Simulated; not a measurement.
Here is a calculation.

input.yaml

```yaml
crystal:
  lattice:
    - [1.5863159867, 0.915859962, 5.1343890851]
    - [-1.5863159867, 0.915859962, 5.1343890851]
    - [0.0, -1.8317199239, 5.1343890851]
  atoms:
    - { symbol: Ta, position: [0.489866, 0.513664, 0.500167] }
    - { symbol: Hf, position: [-0.001434, -0.0102, 0.007168] }
    - { symbol: "N", position: [0.741607, 0.76164, 0.752194] }
    - { symbol: "N", position: [0.238834, 0.264419, 0.250931] }
hamiltonian:
  xc: pbesol
  pseudopotentials: { kind: paw }
kpoints:
  mp_grid: { grid: [10, 10, 10] }
scf:
  occupations: { method: fermi_dirac, width: 0.05 }
output:
  forces: true
  stress: true
  eigenvalues: true
```

Potentials or basis: built-in PAW.

Command:

```console
$ dft run input.yaml --threads 2 --pin off --max-ram 5632MiB --backend cpu --events-out ev --progress --plain --runs-dir out
```

Problem. What does it give for the pressure?

Solution. -7.4 GPa.

Problem. Predict the largest force.

Solution. 0.668 eV/Å.

Problem. What does it give for the band gap on the k mesh?

Solution. None (metal or under the smearing width).

Stress tensor (GPa, compression positive):
```
-7.32 -0.36 -0.51
-0.36 -7.72  0.28
-0.51  0.28 -7.09
```

Caveat: the pressure holds a Pulay correction of +0.5 GPa for the finite cutoff; the PAW data sets come from PBE, with cores solved anew for the run's functional, which leaves a small shift of forces and pressure. Spin-orbit coupling is left out, which matters for the levels of Hf, Ta.
